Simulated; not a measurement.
# BeBr (quartet): PBE, BLYP, r2SCAN, B97M-V, PBE0, B3LYP over vertical spin and charge gaps, def2-QZVPP

How well do these functionals follow the top wave-function level for BeBr (quartet) over vertical spin and charge gaps?

Program: an electronic-structure code, Gaussian basis. Level of theory: def2-QZVPP, all electrons in the functionals. These are calculated values, not measurements.

To be run: PBE, BLYP, r2SCAN, B97M-V, PBE0, B3LYP, at charge 0, quartet; charge 0, doublet; charge 0, sextet; charge 1, triplet; charge 1, quintet.

10 further runs of the same task are left out: 10 set aside as unsound or not needed.

## (1) What is computed

The geometry is a PBE0/def2-TZVP stationary point (not a proven minimum). No spin-orbit coupling is included. The filled d shell of Br may be among the frozen orbitals whatever the setting's name suggests; the logs give the count.

2 atoms, charge 0, spin multiplicity 4.

Atoms are counted from 1 here; the program's logs count them from 0.

Bond lengths: Br1–Be2 2.418 Å.

No dispersion term is added; B97M-V holds VV10 nonlocal correlation. B3LYP takes the VWN-RPA correlation.

The geometry shown and the zero of energy belong to the point charge 0, quartet. The yardstick, RCCSD(T), and other wave-function levels (R restricted, U unrestricted, valence and pair active spaces) come from earlier runs.

## (2) PBE, charge 0, quartet

in.yaml reads:

```yaml
crystal:
  periodic: [false, false, false]
  atoms:
    - {symbol: Br, position_ang: [0.000000, 0.000000, 0.000000]}
    - {symbol: Be, position_ang: [0.000000, 0.000000, 2.418200]}
basis:
  gaussian: {orbitals: "def2-QZVPP.json"}
magnetization: {spin_polarized: true, initial_magnetization: 3}
hamiltonian: {xc: {name: PBE}}
output: {orbitals: {seedname: orbitals}}
```

Run with:

```console
dft run in.yaml --threads 1 --pin off --events-out ev --progress --plain --max-ram 2393MiB
```

Log, shortened:

```text
Functional definition: PBE
  name "PBE"
  cite "Perdew, Burke & Ernzerhof, Phys. Rev. Lett. 77, 3865 (1996) doi:10.1103/PhysRevLett.77.3865"
  parent pbe
[...]
637 factors; their error is unknown
[...]
mean field -70432.23576071 eV, -2588.3369235221 hartree, gradient 1.3e-5 eV, S^2 3.753009; 10 other end points of the search recorded, 0 dependent functions left out
reference -70432.23579613 eV, -2588.3369248236 hartree; 21, 18 occupied and 104, 107 virtual orbitals, 637 factors
Total energy: -70432.23579613 eV, -2588.3369248236 hartree
```

Wall time 12 s (1 thread of Arm Neoverse V2, shared host).

From the report: ⟨S²⟩ of the determinant 3.753 (pure quartet: 3.75).

## (3) PBE, charge 0, doublet

Changes to in.yaml since step 2:

```diff
@@ -7,3 +7,3 @@
   gaussian: {orbitals: "def2-QZVPP.json"}
-magnetization: {spin_polarized: true, initial_magnetization: 3}
+magnetization: {spin_polarized: true, initial_magnetization: 1}
 hamiltonian: {xc: {name: PBE}}
```

The command is unchanged.

Log, shortened:

```text
Functional definition: PBE
  name "PBE"
  cite "Perdew, Burke & Ernzerhof, Phys. Rev. Lett. 77, 3865 (1996) doi:10.1103/PhysRevLett.77.3865"
  parent pbe
[...]
637 factors; their error is unknown
[...]
mean field -70437.02254972 eV, -2588.5128347737 hartree, gradient 2.5e-5 eV, S^2 0.752808; 0 other end points of the search recorded, 0 dependent functions left out
reference -70437.02258452 eV, -2588.5128360526 hartree; 20, 19 occupied and 105, 106 virtual orbitals, 637 factors
Total energy: -70437.02258452 eV, -2588.5128360526 hartree
```

Wall time 1.9 s (1 thread of Arm Neoverse V2, shared host).

From the report: ⟨S²⟩ of the determinant 0.753 (pure doublet: 0.75).

From charge 0, quartet: -461.9 kJ/mol.

## (4) PBE, charge 0, sextet

Changes to in.yaml since step 3:

```diff
@@ -7,3 +7,3 @@
   gaussian: {orbitals: "def2-QZVPP.json"}
-magnetization: {spin_polarized: true, initial_magnetization: 1}
+magnetization: {spin_polarized: true, initial_magnetization: 5}
 hamiltonian: {xc: {name: PBE}}
```

Launched as before.

Log, shortened:

```text
Functional definition: PBE
  name "PBE"
  cite "Perdew, Burke & Ernzerhof, Phys. Rev. Lett. 77, 3865 (1996) doi:10.1103/PhysRevLett.77.3865"
  parent pbe
[...]
637 factors; their error is unknown
[...]
mean field -70424.39252281 eV, -2588.0486898455 hartree, gradient 1.6e-5 eV, S^2 8.752416; 14 other end points of the search recorded, 0 dependent functions left out
reference -70424.39255835 eV, -2588.0486911514 hartree; 22, 17 occupied and 103, 108 virtual orbitals, 637 factors
Total energy: -70424.39255835 eV, -2588.0486911514 hartree
```

Wall time 16 s (1 thread of Arm Neoverse V2, shared host).

From the report: ⟨S²⟩ of the determinant 8.752 (pure sextet: 8.75).

From charge 0, quartet: +756.8 kJ/mol.

## (5) PBE, charge 1, triplet

Changes to in.yaml since step 4:

```diff
@@ -7,3 +7,4 @@
   gaussian: {orbitals: "def2-QZVPP.json"}
-magnetization: {spin_polarized: true, initial_magnetization: 5}
+total_charge: 1
+magnetization: {spin_polarized: true, initial_magnetization: 2}
 hamiltonian: {xc: {name: PBE}}
```

The command is unchanged.

Log, shortened:

```text
Functional definition: PBE
  name "PBE"
  cite "Perdew, Burke & Ernzerhof, Phys. Rev. Lett. 77, 3865 (1996) doi:10.1103/PhysRevLett.77.3865"
  parent pbe
[...]
637 factors; their error is unknown
[...]
mean field -70426.56876364 eV, -2588.1286652211 hartree, gradient 3.0e-5 eV, S^2 2.002873; 1 other end points of the search recorded, 0 dependent functions left out
reference -70426.56880539 eV, -2588.1286667554 hartree; 20, 18 occupied and 105, 107 virtual orbitals, 637 factors
Total energy: -70426.56880539 eV, -2588.1286667554 hartree
```

Run time: 3 s. Hardware: 1 thread of Arm Neoverse V2, shared host.

From the report: ⟨S²⟩ of the determinant 2.003 (pure triplet: 2.00).

From charge 0, quartet: +546.8 kJ/mol.

## (6) PBE, charge 1, quintet

Changes to in.yaml since step 5:

```diff
@@ -8,3 +8,3 @@
 total_charge: 1
-magnetization: {spin_polarized: true, initial_magnetization: 2}
+magnetization: {spin_polarized: true, initial_magnetization: 4}
 hamiltonian: {xc: {name: PBE}}
```

Launched as before.

Log, shortened:

```text
Functional definition: PBE
  name "PBE"
  cite "Perdew, Burke & Ernzerhof, Phys. Rev. Lett. 77, 3865 (1996) doi:10.1103/PhysRevLett.77.3865"
  parent pbe
[...]
637 factors; their error is unknown
[...]
mean field -70419.54224619 eV, -2587.8704454675 hartree, gradient 2.7e-5 eV, S^2 6.002356; 12 other end points of the search recorded, 0 dependent functions left out
reference -70419.54229070 eV, -2587.8704471031 hartree; 21, 17 occupied and 104, 108 virtual orbitals, 637 factors
Total energy: -70419.54229070 eV, -2587.8704471031 hartree
```

Wall time 11 s (1 thread of Arm Neoverse V2, shared host).

From the report: ⟨S²⟩ of the determinant 6.002 (pure quintet: 6.00).

From charge 0, quartet: +1224.7 kJ/mol.

## (7) BLYP, charge 0, quartet

in.yaml reads:

```yaml
crystal:
  periodic: [false, false, false]
  atoms:
    - {symbol: Br, position_ang: [0.000000, 0.000000, 0.000000]}
    - {symbol: Be, position_ang: [0.000000, 0.000000, 2.418200]}
basis:
  gaussian: {orbitals: "def2-QZVPP.json"}
magnetization: {spin_polarized: true, initial_magnetization: 3}
hamiltonian: {xc: {name: BLYP}}
```

The command is unchanged.

Log, shortened:

```text
Functional definition: BLYP
  name "BLYP"
  cite "Becke, Phys. Rev. A 38, 3098 (1988) doi:10.1103/PhysRevA.38.3098"
  cite "Lee, Yang & Parr, Phys. Rev. B 37, 785 (1988) doi:10.1103/PhysRevB.37.785"
[...]
637 factors; their error is unknown
[...]
mean field -70444.18356138 eV, -2588.7759970980 hartree, gradient 2.3e-6 eV, S^2 3.752323; 11 other end points of the search recorded, 0 dependent functions left out
reference -70444.18380882 eV, -2588.7760061912 hartree; 21, 18 occupied and 104, 107 virtual orbitals, 637 factors
Total energy: -70444.18380882 eV, -2588.7760061912 hartree
```

Run time: 13 s. Hardware: 1 thread of Arm Neoverse V2, shared host.

From the report: ⟨S²⟩ of the determinant 3.752 (pure quartet: 3.75).

## (8) BLYP, charge 0, doublet

Changes to in.yaml since step 7:

```diff
@@ -7,3 +7,3 @@
   gaussian: {orbitals: "def2-QZVPP.json"}
-magnetization: {spin_polarized: true, initial_magnetization: 3}
+magnetization: {spin_polarized: true, initial_magnetization: 1}
 hamiltonian: {xc: {name: BLYP}}
```

Same command.

Log, shortened:

```text
Functional definition: BLYP
  name "BLYP"
  cite "Becke, Phys. Rev. A 38, 3098 (1988) doi:10.1103/PhysRevA.38.3098"
  cite "Lee, Yang & Parr, Phys. Rev. B 37, 785 (1988) doi:10.1103/PhysRevB.37.785"
[...]
637 factors; their error is unknown
[...]
mean field -70449.08207376 eV, -2588.9560141078 hartree, gradient 5.0e-6 eV, S^2 0.752044; 0 other end points of the search recorded, 0 dependent functions left out
reference -70449.08232169 eV, -2588.9560232191 hartree; 20, 19 occupied and 105, 106 virtual orbitals, 637 factors
Total energy: -70449.08232169 eV, -2588.9560232191 hartree
```

It took 1.9 s on 1 thread of Arm Neoverse V2, shared host.

From the report: ⟨S²⟩ of the determinant 0.752 (pure doublet: 0.75).

From charge 0, quartet: -472.6 kJ/mol.

## (9) BLYP, charge 0, sextet

Changes to in.yaml since step 8:

```diff
@@ -7,3 +7,3 @@
   gaussian: {orbitals: "def2-QZVPP.json"}
-magnetization: {spin_polarized: true, initial_magnetization: 1}
+magnetization: {spin_polarized: true, initial_magnetization: 5}
 hamiltonian: {xc: {name: BLYP}}
```

Launched as before.

Log, shortened:

```text
Functional definition: BLYP
  name "BLYP"
  cite "Becke, Phys. Rev. A 38, 3098 (1988) doi:10.1103/PhysRevA.38.3098"
  cite "Lee, Yang & Parr, Phys. Rev. B 37, 785 (1988) doi:10.1103/PhysRevB.37.785"
[...]
637 factors; their error is unknown
[...]
mean field -70436.05741148 eV, -2588.4773665976 hartree, gradient 1.0e-5 eV, S^2 8.751716; 12 other end points of the search recorded, 0 dependent functions left out
reference -70436.05768033 eV, -2588.4773764775 hartree; 22, 17 occupied and 103, 108 virtual orbitals, 637 factors
Total energy: -70436.05768033 eV, -2588.4773764775 hartree
```

Wall time 18 s (1 thread of Arm Neoverse V2, shared host).

From the report: ⟨S²⟩ of the determinant 8.752 (pure sextet: 8.75).

From charge 0, quartet: +784.1 kJ/mol.

## (10) BLYP, charge 1, triplet

Changes to in.yaml since step 9:

```diff
@@ -7,3 +7,4 @@
   gaussian: {orbitals: "def2-QZVPP.json"}
-magnetization: {spin_polarized: true, initial_magnetization: 5}
+total_charge: 1
+magnetization: {spin_polarized: true, initial_magnetization: 2}
 hamiltonian: {xc: {name: BLYP}}
```

Launched as before.

Log, shortened:

```text
Functional definition: BLYP
  name "BLYP"
  cite "Becke, Phys. Rev. A 38, 3098 (1988) doi:10.1103/PhysRevA.38.3098"
  cite "Lee, Yang & Parr, Phys. Rev. B 37, 785 (1988) doi:10.1103/PhysRevB.37.785"
[...]
637 factors; their error is unknown
[...]
mean field -70438.74515198 eV, -2588.5761392390 hartree, gradient 1.5e-5 eV, S^2 2.002386; 2 other end points of the search recorded, 0 dependent functions left out
reference -70438.74542097 eV, -2588.5761491243 hartree; 20, 18 occupied and 105, 107 virtual orbitals, 637 factors
Total energy: -70438.74542097 eV, -2588.5761491243 hartree
```

It took 4.3 s on 1 thread of Arm Neoverse V2, shared host.

From the report: ⟨S²⟩ of the determinant 2.002 (pure triplet: 2.00).

From charge 0, quartet: +524.7 kJ/mol.

## (11) BLYP, charge 1, quintet

Changes to in.yaml since step 10:

```diff
@@ -8,3 +8,3 @@
 total_charge: 1
-magnetization: {spin_polarized: true, initial_magnetization: 2}
+magnetization: {spin_polarized: true, initial_magnetization: 4}
 hamiltonian: {xc: {name: BLYP}}
```

The command is unchanged.

Log, shortened:

```text
Functional definition: BLYP
  name "BLYP"
  cite "Becke, Phys. Rev. A 38, 3098 (1988) doi:10.1103/PhysRevA.38.3098"
  cite "Lee, Yang & Parr, Phys. Rev. B 37, 785 (1988) doi:10.1103/PhysRevB.37.785"
[...]
637 factors; their error is unknown
[...]
mean field -70431.54174590 eV, -2588.3114189481 hartree, gradient 1.9e-5 eV, S^2 6.001755; 11 other end points of the search recorded, 0 dependent functions left out
reference -70431.54202049 eV, -2588.3114290391 hartree; 21, 17 occupied and 104, 108 virtual orbitals, 637 factors
Total energy: -70431.54202049 eV, -2588.3114290391 hartree
```

It took 11 s on 1 thread of Arm Neoverse V2, shared host.

From the report: ⟨S²⟩ of the determinant 6.002 (pure quintet: 6.00).

From charge 0, quartet: +1219.7 kJ/mol.

## (12) r2SCAN, charge 0, quartet

in.yaml reads:

```yaml
crystal:
  periodic: [false, false, false]
  atoms:
    - {symbol: Br, position_ang: [0.000000, 0.000000, 0.000000]}
    - {symbol: Be, position_ang: [0.000000, 0.000000, 2.418200]}
basis:
  gaussian: {orbitals: "def2-QZVPP.json"}
magnetization: {spin_polarized: true, initial_magnetization: 3}
hamiltonian: {xc: {name: r2SCAN}}
```

The command is unchanged.

Log, shortened:

```text
Functional definition: r2SCAN
  name "r2SCAN"
  cite "Furness, Kaplan, Ning, Perdew & Sun, J. Phys. Chem. Lett. 11, 8208 (2020) doi:10.1021/acs.jpclett.0c02405"
  cite "Furness, Kaplan, Ning, Perdew & Sun, J. Phys. Chem. Lett. 11, 9248 (2020) doi:10.1021/acs.jpclett.0c03077"
  parent r2scan
[...]
637 factors; their error is unknown
[...]
mean field -70442.96250810 eV, -2588.7311242177 hartree, gradient 3.1e-6 eV, S^2 3.755660; 12 other end points of the search recorded, 0 dependent functions left out
reference -70442.96252427 eV, -2588.7311248121 hartree; 21, 18 occupied and 104, 107 virtual orbitals, 637 factors
Total energy: -70442.96252427 eV, -2588.7311248121 hartree
```

It took 41 s on 1 thread of Arm Neoverse V2, shared host; peak memory 0.26 GiB.

From the report: ⟨S²⟩ of the determinant 3.756 (pure quartet: 3.75).

## (13) r2SCAN, charge 0, doublet

Changes to in.yaml since step 12:

```diff
@@ -7,3 +7,3 @@
   gaussian: {orbitals: "def2-QZVPP.json"}
-magnetization: {spin_polarized: true, initial_magnetization: 3}
+magnetization: {spin_polarized: true, initial_magnetization: 1}
 hamiltonian: {xc: {name: r2SCAN}}
```

Same command.

Log, shortened:

```text
Functional definition: r2SCAN
  name "r2SCAN"
  cite "Furness, Kaplan, Ning, Perdew & Sun, J. Phys. Chem. Lett. 11, 8208 (2020) doi:10.1021/acs.jpclett.0c02405"
  cite "Furness, Kaplan, Ning, Perdew & Sun, J. Phys. Chem. Lett. 11, 9248 (2020) doi:10.1021/acs.jpclett.0c03077"
  parent r2scan
[...]
637 factors; their error is unknown
[...]
mean field -70447.71903174 eV, -2588.9059232376 hartree, gradient 2.2e-5 eV, S^2 0.753899; 0 other end points of the search recorded, 0 dependent functions left out
reference -70447.71904763 eV, -2588.9059238212 hartree; 20, 19 occupied and 105, 106 virtual orbitals, 637 factors
Total energy: -70447.71904763 eV, -2588.9059238212 hartree
```

Run time: 5.5 s. Hardware: 1 thread of Arm Neoverse V2, shared host.

From the report: ⟨S²⟩ of the determinant 0.754 (pure doublet: 0.75).

From charge 0, quartet: -458.9 kJ/mol.

## (14) r2SCAN, charge 0, sextet

Changes to in.yaml since step 13:

```diff
@@ -7,3 +7,3 @@
   gaussian: {orbitals: "def2-QZVPP.json"}
-magnetization: {spin_polarized: true, initial_magnetization: 1}
+magnetization: {spin_polarized: true, initial_magnetization: 5}
 hamiltonian: {xc: {name: r2SCAN}}
```

Same command.

Log, shortened:

```text
Functional definition: r2SCAN
  name "r2SCAN"
  cite "Furness, Kaplan, Ning, Perdew & Sun, J. Phys. Chem. Lett. 11, 8208 (2020) doi:10.1021/acs.jpclett.0c02405"
  cite "Furness, Kaplan, Ning, Perdew & Sun, J. Phys. Chem. Lett. 11, 9248 (2020) doi:10.1021/acs.jpclett.0c03077"
  parent r2scan
[...]
637 factors; their error is unknown
[...]
mean field -70435.03270729 eV, -2588.4397094129 hartree, gradient 5.9e-6 eV, S^2 8.754721; 8 other end points of the search recorded, 0 dependent functions left out
reference -70435.03272296 eV, -2588.4397099887 hartree; 22, 17 occupied and 103, 108 virtual orbitals, 637 factors
Total energy: -70435.03272296 eV, -2588.4397099887 hartree
```

Wall time 29 s (1 thread of Arm Neoverse V2, shared host).

From the report: ⟨S²⟩ of the determinant 8.755 (pure sextet: 8.75).

From charge 0, quartet: +765.1 kJ/mol.

## (15) r2SCAN, charge 1, triplet

Changes to in.yaml since step 14:

```diff
@@ -7,3 +7,4 @@
   gaussian: {orbitals: "def2-QZVPP.json"}
-magnetization: {spin_polarized: true, initial_magnetization: 5}
+total_charge: 1
+magnetization: {spin_polarized: true, initial_magnetization: 2}
 hamiltonian: {xc: {name: r2SCAN}}
```

The command is unchanged.

Log, shortened:

```text
Functional definition: r2SCAN
  name "r2SCAN"
  cite "Furness, Kaplan, Ning, Perdew & Sun, J. Phys. Chem. Lett. 11, 8208 (2020) doi:10.1021/acs.jpclett.0c02405"
  cite "Furness, Kaplan, Ning, Perdew & Sun, J. Phys. Chem. Lett. 11, 9248 (2020) doi:10.1021/acs.jpclett.0c03077"
  parent r2scan
[...]
637 factors; their error is unknown
[...]
mean field -70437.24648365 eV, -2588.5210641938 hartree, gradient 4.0e-5 eV, S^2 2.005589; 2 other end points of the search recorded, 0 dependent functions left out
reference -70437.24649962 eV, -2588.5210647806 hartree; 20, 18 occupied and 105, 107 virtual orbitals, 637 factors
Total energy: -70437.24649962 eV, -2588.5210647806 hartree
```

Wall time 7 s (1 thread of Arm Neoverse V2, shared host).

From the report: ⟨S²⟩ of the determinant 2.006 (pure triplet: 2.00).

From charge 0, quartet: +551.5 kJ/mol.

## (16) r2SCAN, charge 1, quintet

Changes to in.yaml since step 15:

```diff
@@ -8,3 +8,3 @@
 total_charge: 1
-magnetization: {spin_polarized: true, initial_magnetization: 2}
+magnetization: {spin_polarized: true, initial_magnetization: 4}
 hamiltonian: {xc: {name: r2SCAN}}
```

Same command.

Log, shortened:

```text
Functional definition: r2SCAN
  name "r2SCAN"
  cite "Furness, Kaplan, Ning, Perdew & Sun, J. Phys. Chem. Lett. 11, 8208 (2020) doi:10.1021/acs.jpclett.0c02405"
  cite "Furness, Kaplan, Ning, Perdew & Sun, J. Phys. Chem. Lett. 11, 9248 (2020) doi:10.1021/acs.jpclett.0c03077"
  parent r2scan
[...]
637 factors; their error is unknown
[...]
mean field -70430.17778723 eV, -2588.2612943916 hartree, gradient 2.2e-5 eV, S^2 6.004675; 11 other end points of the search recorded, 0 dependent functions left out
reference -70430.17780669 eV, -2588.2612951068 hartree; 21, 17 occupied and 104, 108 virtual orbitals, 637 factors
Total energy: -70430.17780669 eV, -2588.2612951068 hartree
```

Wall time 33 s (1 thread of Arm Neoverse V2, shared host); peak memory 0.25 GiB.

From the report: ⟨S²⟩ of the determinant 6.005 (pure quintet: 6.00).

From charge 0, quartet: +1233.5 kJ/mol.

## (17) B97M-V, charge 0, quartet

in.yaml reads:

```yaml
crystal:
  periodic: [false, false, false]
  atoms:
    - {symbol: Br, position_ang: [0.000000, 0.000000, 0.000000]}
    - {symbol: Be, position_ang: [0.000000, 0.000000, 2.418200]}
basis:
  gaussian: {orbitals: "def2-QZVPP.json"}
magnetization: {spin_polarized: true, initial_magnetization: 3}
hamiltonian: {xc: {name: B97M-V}}
```

Launched as before.

Log, shortened:

```text
Functional definition: B97M-V
  name "B97M-V"
  cite "Mardirossian & Head-Gordon, J. Chem. Phys. 142, 074111 (2015) doi:10.1063/1.4907719"
  cite "Becke, J. Chem. Phys. 107, 8554 (1997) doi:10.1063/1.475007"
  cite "Vydrov & Van Voorhis, J. Chem. Phys. 133, 244103 (2010) doi:10.1063/1.3521275"
  # Of w^i u^j: cxij and so on, Table III.
[...]
  gx(w, u) = cx00 + cx01*u + cx02*u^2 + (cx10 + cx11*u)*w
[...]
  gos(w, u) = cos00 + cos01*u + cos03*u^3 + cos10*w + cos32*w^3*u^2
[...]
      + integral(e_c_pw_mod_opposite_spin*gos(b97_w_opposite, b97_u_opposite)) + vv10(b, c)
637 factors; their error is unknown
[...]
mean field -70431.19542589 eV, -2588.2986919225 hartree, gradient 4.5e-6 eV, S^2 3.755011; 12 other end points of the search recorded, 0 dependent functions left out
reference -70431.19547632 eV, -2588.2986937757 hartree; 21, 18 occupied and 104, 107 virtual orbitals, 637 factors
Total energy: -70431.19547632 eV, -2588.2986937757 hartree
```

It took 49 s on 1 thread of Arm Neoverse V2, shared host; peak memory 0.29 GiB.

From the report: ⟨S²⟩ of the determinant 3.755 (pure quartet: 3.75).

## (18) B97M-V, charge 0, doublet

Changes to in.yaml since step 17:

```diff
@@ -7,3 +7,3 @@
   gaussian: {orbitals: "def2-QZVPP.json"}
-magnetization: {spin_polarized: true, initial_magnetization: 3}
+magnetization: {spin_polarized: true, initial_magnetization: 1}
 hamiltonian: {xc: {name: B97M-V}}
```

Same command.

Log, shortened:

```text
Functional definition: B97M-V
  name "B97M-V"
  cite "Mardirossian & Head-Gordon, J. Chem. Phys. 142, 074111 (2015) doi:10.1063/1.4907719"
  cite "Becke, J. Chem. Phys. 107, 8554 (1997) doi:10.1063/1.475007"
  cite "Vydrov & Van Voorhis, J. Chem. Phys. 133, 244103 (2010) doi:10.1063/1.3521275"
  # Of w^i u^j: cxij and so on, Table III.
[...]
  gx(w, u) = cx00 + cx01*u + cx02*u^2 + (cx10 + cx11*u)*w
[...]
  gos(w, u) = cos00 + cos01*u + cos03*u^3 + cos10*w + cos32*w^3*u^2
[...]
      + integral(e_c_pw_mod_opposite_spin*gos(b97_w_opposite, b97_u_opposite)) + vv10(b, c)
637 factors; their error is unknown
[...]
mean field -70436.13025148 eV, -2588.4800434182 hartree, gradient 3.9e-5 eV, S^2 0.753091; 0 other end points of the search recorded, 0 dependent functions left out
reference -70436.13030109 eV, -2588.4800452413 hartree; 20, 19 occupied and 105, 106 virtual orbitals, 637 factors
Total energy: -70436.13030109 eV, -2588.4800452413 hartree
```

Wall time 8 s (1 thread of Arm Neoverse V2, shared host); peak memory 0.25 GiB.

From the report: ⟨S²⟩ of the determinant 0.753 (pure doublet: 0.75).

From charge 0, quartet: -476.1 kJ/mol.

## (19) B97M-V, charge 0, sextet

Changes to in.yaml since step 18:

```diff
@@ -7,3 +7,3 @@
   gaussian: {orbitals: "def2-QZVPP.json"}
-magnetization: {spin_polarized: true, initial_magnetization: 1}
+magnetization: {spin_polarized: true, initial_magnetization: 5}
 hamiltonian: {xc: {name: B97M-V}}
```

Same command.

Log, shortened:

```text
Functional definition: B97M-V
  name "B97M-V"
  cite "Mardirossian & Head-Gordon, J. Chem. Phys. 142, 074111 (2015) doi:10.1063/1.4907719"
  cite "Becke, J. Chem. Phys. 107, 8554 (1997) doi:10.1063/1.475007"
  cite "Vydrov & Van Voorhis, J. Chem. Phys. 133, 244103 (2010) doi:10.1063/1.3521275"
  # Of w^i u^j: cxij and so on, Table III.
[...]
  gx(w, u) = cx00 + cx01*u + cx02*u^2 + (cx10 + cx11*u)*w
[...]
  gos(w, u) = cos00 + cos01*u + cos03*u^3 + cos10*w + cos32*w^3*u^2
[...]
      + integral(e_c_pw_mod_opposite_spin*gos(b97_w_opposite, b97_u_opposite)) + vv10(b, c)
637 factors; their error is unknown
[...]
mean field -70423.25029075 eV, -2588.0067135917 hartree, gradient 1.5e-5 eV, S^2 8.753983; 12 other end points of the search recorded, 0 dependent functions left out
reference -70423.25033941 eV, -2588.0067153798 hartree; 22, 17 occupied and 103, 108 virtual orbitals, 637 factors
Total energy: -70423.25033941 eV, -2588.0067153798 hartree
```

Wall time 51 s (1 thread of Arm Neoverse V2, shared host); peak memory 0.29 GiB.

From the report: ⟨S²⟩ of the determinant 8.754 (pure sextet: 8.75).

From charge 0, quartet: +766.6 kJ/mol.

(Part 1 of 2 ends here.)
